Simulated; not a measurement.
# ZrCH3SeCl2 (doublet): relaxing a cheap start

Where does this start of ZrCH3SeCl2 (doublet) end when it is relaxed?

The runs use an electronic-structure code, Gaussian basis; UKS PBE0/def2-SVP.

**1. Where the work starts**

8 atoms, charge 0, spin multiplicity 2.

Atoms are counted from 1 here; the program's logs count them from 0.

Bond lengths: Zr1–Cl2 2.268 Å, Zr1–Cl3 2.262 Å, Zr1–Se4 2.505 Å, Zr1–C5 2.999 Å, Se4–C5 1.997 Å, C5–H6 1.094 Å, C5–H7 1.096 Å, C5–H8 1.088 Å. Angles: Cl2–Zr1–Cl3 109.7°, Cl2–Zr1–Se4 107.8°, Cl2–Zr1–C5 87.3°, Cl3–Zr1–Se4 110.1°, Cl3–Zr1–C5 84.9°, Se4–Zr1–C5 41.3°, Zr1–Se4–C5 82.7°, Zr1–C5–Se4 56.0°, Zr1–C5–H6 82.1°, Zr1–C5–H7 74.5°, Zr1–C5–H8 163.2°, Se4–C5–H6 108.5°, Se4–C5–H7 108.8°, Se4–C5–H8 107.9°, H6–C5–H7 111.6°, H6–C5–H8 110.0°, H7–C5–H8 109.9°.

Geometry (Å):

```
Zr   -0.6834    0.1516   -0.7854
Cl   -2.1349    0.2452    0.9550
Cl   -1.2521    1.6970   -2.3366
Se    1.6109    0.6243    0.1028
C     0.8054    2.4028    0.5223
H     0.5678    2.9069   -0.4193
H    -0.0903    2.2498    1.1349
H     1.5408    2.9813    1.0782
```

The start is a generated structure. Sticks and bond lists go by distance. No spin-orbit coupling is included. Elements past krypton take def2 core potentials.  

**2. Relaxation**

in.yaml reads:

```yaml
crystal:
  periodic: [false, false, false]
  atoms:
    - {symbol: Zr, position_ang: [-0.683430, 0.151600, -0.785400]}
    - {symbol: Cl, position_ang: [-2.134860, 0.245240, 0.955000]}
    - {symbol: Cl, position_ang: [-1.252050, 1.697030, -2.336620]}
    - {symbol: Se, position_ang: [1.610900, 0.624320, 0.102800]}
    - {symbol: C, position_ang: [0.805370, 2.402850, 0.522310]}
    - {symbol: H, position_ang: [0.567830, 2.906930, -0.419270]}
    - {symbol: H, position_ang: [-0.090330, 2.249850, 1.134950]}
    - {symbol: H, position_ang: [1.540800, 2.981300, 1.078210]}
basis:
  gaussian: {orbitals: def2-SVP}
magnetization: {spin_polarized: true, initial_magnetization: 1}
hamiltonian: {xc: pbe0}
relax: {f_tol: 0.01, max_steps: 150}
```

Launch:

```sh
dft run in.yaml --threads 2 --pin off --events-out ev --progress --plain --max-ram 34560MiB --backend cuda --devices 0, --max-vram 37GiB
```

The log of the run:

```text
Functional definition: PBE0
  name "PBE0"
  cite "Adamo & Barone, J. Chem. Phys. 110, 6158 (1999) doi:10.1063/1.478522"
  cite "Perdew, Burke & Ernzerhof, Phys. Rev. Lett. 77, 3865 (1996) doi:10.1103/PhysRevLett.77.3865"
  parent pbe
  parameter a = 0.25
  parameter kappa = 0.804
  parameter beta = 0.06672455060314922
  exchange = (1 - a)*pbe_x(kappa = kappa, mu = beta*pi^2/3) + a*exact_x
  correlation = pbe_c(beta = beta)
1349 factors; integrals over basis functions are off by at most 2.5e-4 eV
mean field evaluation 1: about -92726.2701 eV, gradient 2.9e1 eV
mean field evaluation 2: about -92721.1953 eV, gradient 4.1e1 eV
mean field evaluation 4: about -92730.9485 eV, gradient 5.1e0 eV
mean field evaluation 8: about -92731.2406 eV, gradient 5.2e-1 eV
mean field evaluation 16: about -92731.3363 eV, gradient 4.7e-2 eV
mean field evaluation 32: about -92731.3363 eV, gradient 8.0e-5 eV
mean field -92731.33632071 eV, -3407.8137542287 hartree, gradient 2.4e-5 eV, S^2 0.752749; 4 other end points of the search recorded, 0 dependent functions left out
the calculation of the forces begins
reference -92731.33637266 eV, -3407.8137561378 hartree; 45, 44 occupied and 83, 84 virtual orbitals, 1349 factors
relax step   1: F+E_penalty+E_count = -92731.33632071 eV  Δ(F+E_penalty+E_count) = +0.000e0 eV  max|allowed force component| = 1.161e0 eV/Å  Δτ_max = 0.0000 Å  (76 SCF iters, accepted)
these checks for a lower state are left out or cut short: starts, cluster_reference, orbital_swaps, neighbouring_geometries, increment
1349 factors; integrals over basis functions are off by at most 2.5e-4 eV
mean field -92731.51260590 eV, -3407.8202325900 hartree, gradient 1.8e-5 eV, S^2 0.753247; 0 other end points of the search recorded, 0 dependent functions left out
the calculation of the forces begins
reference -92731.51265853 eV, -3407.8202345243 hartree; 45, 44 occupied and 83, 84 virtual orbitals, 1349 factors
relax step   2: F+E_penalty+E_count = -92731.51260590 eV  Δ(F+E_penalty+E_count) = -1.763e-1 eV  max|allowed force component| = 6.580e-1 eV/Å  Δτ_max = 0.1946 Å  (70 SCF iters, accepted)
these checks for a lower state are left out or cut short: starts, cluster_reference, orbital_swaps, neighbouring_geometries, increment
1349 factors; integrals over basis functions are off by at most 2.5e-4 eV
mean field evaluation 64: about -92731.6066 eV, gradient 2.2e-5 eV
mean field -92731.60658191 eV, -3407.8236861447 hartree, gradient 2.2e-5 eV, S^2 0.753091; 0 other end points of the search recorded, 0 dependent functions left out
the calculation of the forces begins
reference -92731.60663591 eV, -3407.8236881293 hartree; 45, 44 occupied and 83, 84 virtual orbitals, 1349 factors
relax step   3: F+E_penalty+E_count = -92731.60658191 eV  Δ(F+E_penalty+E_count) = -9.398e-2 eV  max|allowed force component| = 2.376e-1 eV/Å  Δτ_max = 0.1929 Å  (55 SCF iters, accepted)
[... from here on, the SCF cycles and remarks between the steps are left out ...]
relax step   4: F+E_penalty+E_count = -92731.65545312 eV  Δ(F+E_penalty+E_count) = -4.887e-2 eV  max|allowed force component| = 1.594e-1 eV/Å  Δτ_max = 0.1938 Å  (49 SCF iters, accepted)
relax step   5: F+E_penalty+E_count = -92731.68533142 eV  Δ(F+E_penalty+E_count) = -2.988e-2 eV  max|allowed force component| = 1.725e-1 eV/Å  Δτ_max = 0.2000 Å  (51 SCF iters, accepted)
relax step   6: F+E_penalty+E_count = -92731.70053679 eV  Δ(F+E_penalty+E_count) = -1.521e-2 eV  max|allowed force component| = 9.654e-2 eV/Å  Δτ_max = 0.2000 Å  (63 SCF iters, accepted)
relax step   7: F+E_penalty+E_count = -92731.70738164 eV  Δ(F+E_penalty+E_count) = -6.845e-3 eV  max|allowed force component| = 1.201e-1 eV/Å  Δτ_max = 0.2000 Å  (53 SCF iters, accepted)
relax step   8: F+E_penalty+E_count = -92731.70808907 eV  Δ(F+E_penalty+E_count) = -7.074e-4 eV  max|allowed force component| = 2.600e-1 eV/Å  Δτ_max = 0.1952 Å  (49 SCF iters, accepted)
relax step   9: F+E_penalty+E_count = -92731.72030640 eV  Δ(F+E_penalty+E_count) = -1.222e-2 eV  max|allowed force component| = 1.399e-1 eV/Å  Δτ_max = 0.1206 Å  (53 SCF iters, accepted)
relax step  10: F+E_penalty+E_count = -92731.74260014 eV  Δ(F+E_penalty+E_count) = -2.229e-2 eV  max|allowed force component| = 2.651e-1 eV/Å  Δτ_max = 0.1963 Å  (51 SCF iters, accepted)
relax step  11: F+E_penalty+E_count = -92731.76652949 eV  Δ(F+E_penalty+E_count) = -2.393e-2 eV  max|allowed force component| = 3.765e-1 eV/Å  Δτ_max = 0.1962 Å  (50 SCF iters, accepted)
relax step  12: F+E_penalty+E_count = -92731.79323632 eV  Δ(F+E_penalty+E_count) = -2.671e-2 eV  max|allowed force component| = 5.016e-1 eV/Å  Δτ_max = 0.1966 Å  (50 SCF iters, accepted)
relax step  13: F+E_penalty+E_count = -92731.82700958 eV  Δ(F+E_penalty+E_count) = -3.377e-2 eV  max|allowed force component| = 2.838e-1 eV/Å  Δτ_max = 0.1196 Å  (47 SCF iters, accepted)
relax step  14: F+E_penalty+E_count = -92731.85481468 eV  Δ(F+E_penalty+E_count) = -2.781e-2 eV  max|allowed force component| = 1.044e-1 eV/Å  Δτ_max = 0.2000 Å  (47 SCF iters, accepted)
relax step  15: F+E_penalty+E_count = -92731.87073065 eV  Δ(F+E_penalty+E_count) = -1.592e-2 eV  max|allowed force component| = 1.517e-1 eV/Å  Δτ_max = 0.2000 Å  (48 SCF iters, accepted)
relax step  16: F+E_penalty+E_count = -92731.87064163 eV  Δ(F+E_penalty+E_count) = +8.901e-5 eV  max|allowed force component| = 4.102e-1 eV/Å  Δτ_max = 0.1996 Å  (49 SCF iters, rejected (line search))
relax step  17: F+E_penalty+E_count = -92731.87787052 eV  Δ(F+E_penalty+E_count) = -7.140e-3 eV  max|allowed force component| = 5.569e-2 eV/Å  Δτ_max = 0.0998 Å  (54 SCF iters, accepted)
relax step  18: F+E_penalty+E_count = -92731.88083550 eV  Δ(F+E_penalty+E_count) = -2.965e-3 eV  max|allowed force component| = 1.052e-1 eV/Å  Δτ_max = 0.0975 Å  (54 SCF iters, accepted)
relax step  19: F+E_penalty+E_count = -92731.88179756 eV  Δ(F+E_penalty+E_count) = -9.621e-4 eV  max|allowed force component| = 2.232e-1 eV/Å  Δτ_max = 0.0993 Å  (54 SCF iters, accepted)
relax step  20: F+E_penalty+E_count = -92731.88518786 eV  Δ(F+E_penalty+E_count) = -3.390e-3 eV  max|allowed force component| = 2.038e-2 eV/Å  Δτ_max = 0.0431 Å  (56 SCF iters, accepted)
relax step  21: F+E_penalty+E_count = -92731.88548419 eV  Δ(F+E_penalty+E_count) = -2.963e-4 eV  max|allowed force component| = 3.621e-3 eV/Å  Δτ_max = 0.0219 Å  (54 SCF iters, accepted)
relax step  22: F+E_penalty+E_count = -92731.88561206 eV  Δ(F+E_penalty+E_count) = -1.279e-4 eV  max|allowed force component| = 2.130e-2 eV/Å  Δτ_max = 0.0316 Å  (55 SCF iters, accepted)
relax step  23: F+E_penalty+E_count = -92731.88565075 eV  Δ(F+E_penalty+E_count) = -3.868e-5 eV  max|allowed force component| = 1.555e-2 eV/Å  Δτ_max = 0.0088 Å  (40 SCF iters, accepted)
these checks for a lower state are left out or cut short: starts, cluster_reference, orbital_swaps, neighbouring_geometries, increment
1347 factors; integrals over basis functions are off by at most 5.6e-4 eV
mean field -92731.88567348 eV, -3407.8339425709 hartree, gradient 1.8e-5 eV, S^2 0.755716; 0 other end points of the search recorded, 0 dependent functions left out
the calculation of the forces begins
reference -92731.88572579 eV, -3407.8339444930 hartree; 45, 44 occupied and 83, 84 virtual orbitals, 1347 factors
relax step  24: F+E_penalty+E_count = -92731.88567348 eV  Δ(F+E_penalty+E_count) = -2.274e-5 eV  max|allowed force component| = 4.436e-3 eV/Å  Δτ_max = 0.0108 Å  (40 SCF iters, accepted)
1347 factors; integrals over basis functions are off by at most 5.6e-4 eV
mean field evaluation 256: about -92731.8856 eV, gradient 3.0e-2 eV
mean field -92731.88567348 eV, -3407.8339425709 hartree, gradient 1.8e-5 eV, S^2 0.755716; 5 other end points of the search recorded, 0 dependent functions left out
the calculation of the forces begins
reference -92731.88572579 eV, -3407.8339444930 hartree; 45, 44 occupied and 83, 84 virtual orbitals, 1347 factors
Total energy: -92731.88572579 eV, -3407.8339444930 hartree
Atom 0 at    -1.199397     0.376273    -0.459484 Å, force     0.001845    -0.000194     0.001352 eV/Å
Atom 1 at    -2.355764    -1.623244    -0.094897 Å, force    -0.001128    -0.000482    -0.000171 eV/Å
Atom 2 at    -1.485647     1.783123    -2.320882 Å, force    -0.000518     0.000279    -0.001054 eV/Å
Atom 3 at     0.479351     1.010514     1.334576 Å, force    -0.000649    -0.001053     0.000137 eV/Å
Atom 4 at     1.132894     2.694322     0.546405 Å, force     0.000131     0.003261    -0.004436 eV/Å
Atom 5 at     0.648185     2.928569    -0.410387 Å, force     0.000581    -0.000812     0.003209 eV/Å
Atom 6 at     0.930586     3.498375     1.264647 Å, force    -0.000011    -0.000711     0.000217 eV/Å
Atom 7 at     2.214022     2.591190     0.392003 Å, force    -0.000251    -0.000288     0.000746 eV/Å
Dipole moment:     0.253227     0.333108     0.025742 e Å
```

Wall time 1.7 min (1 × NVIDIA H100 80GB HBM3 with 2 threads of AMD EPYC 7R13 (Zen 3), shared host); peak host memory 7.2 GiB.

The steps of the relaxation:

```csv
step,energy from step 1 (eV),largest force component (eV/Å)
1,0.0000,1.1605
2,-0.1763,0.6580
3,-0.2703,0.2376
4,-0.3191,0.1594
5,-0.3490,0.1725
6,-0.3642,0.0965
7,-0.3711,0.1201
8,-0.3718,0.2600
9,-0.3840,0.1399
10,-0.4063,0.2651
11,-0.4302,0.3765
12,-0.4569,0.5016
13,-0.4907,0.2838
14,-0.5185,0.1044
15,-0.5344,0.1517
16,-0.5343,0.4102
17,-0.5416,0.0557
18,-0.5445,0.1052
19,-0.5455,0.2232
20,-0.5489,0.0204
21,-0.5492,0.0036
22,-0.5493,0.0213
23,-0.5493,0.0155
24,-0.5494,0.0044
```

The force was under the threshold of 0.01 eV/Å already at step 21, but the program went on to step 24.

Bonds that changed most:

```csv
bond,before (Å),after (Å),change (Å)
Zr1–Cl3,2.262,2.351,+0.088
Zr1–Cl2,2.268,2.338,+0.070
Zr1–Se4,2.505,2.538,+0.032
Se4–C5,1.997,1.971,-0.026
C5–H8,1.088,1.097,+0.009
C5–H6,1.094,1.098,+0.004
C5–H7,1.096,1.097,+0.001
```

Mulliken charges at the end point, from the report:

```csv
atom,value (e)
Zr1,0.65
Cl2,-0.24
Cl3,-0.26
Se4,-0.26
C5,-0.21
H6,0.11
H7,0.11
H8,0.11
```

At the end: Bond lengths: Zr1–Cl2 2.338 Å, Zr1–Cl3 2.351 Å, Zr1–Se4 2.538 Å, Se4–C5 1.971 Å, C5–H6 1.098 Å, C5–H7 1.097 Å, C5–H8 1.097 Å. Angles: Cl2–Zr1–Cl3 125.1°, Cl2–Zr1–Se4 115.5°, Cl3–Zr1–Se4 119.4°, Zr1–Se4–C5 98.6°, Se4–C5–H6 112.6°, Se4–C5–H7 107.7°, Se4–C5–H8 107.6°, H6–C5–H7 109.4°, H6–C5–H8 109.4°, H7–C5–H8 110.1°.

**3. Outcome**

| quantity | value |
| --- | --- |
| steps | 24 |
| energy gained | 0.549 eV |
| shift from the start (rms) | 1.223 Å |
| total energy | -92731.8857 eV |
| dipole moment | 2.01 D |
| ⟨S²⟩ | 0.756 |

In words: By distance, Zr1–C5 opened. Zr1–Cl3 went from 2.262 to 2.351 Å. No vibrations were run, so this is a stationary point, not a proven minimum, and this spin need not be the ground state's.
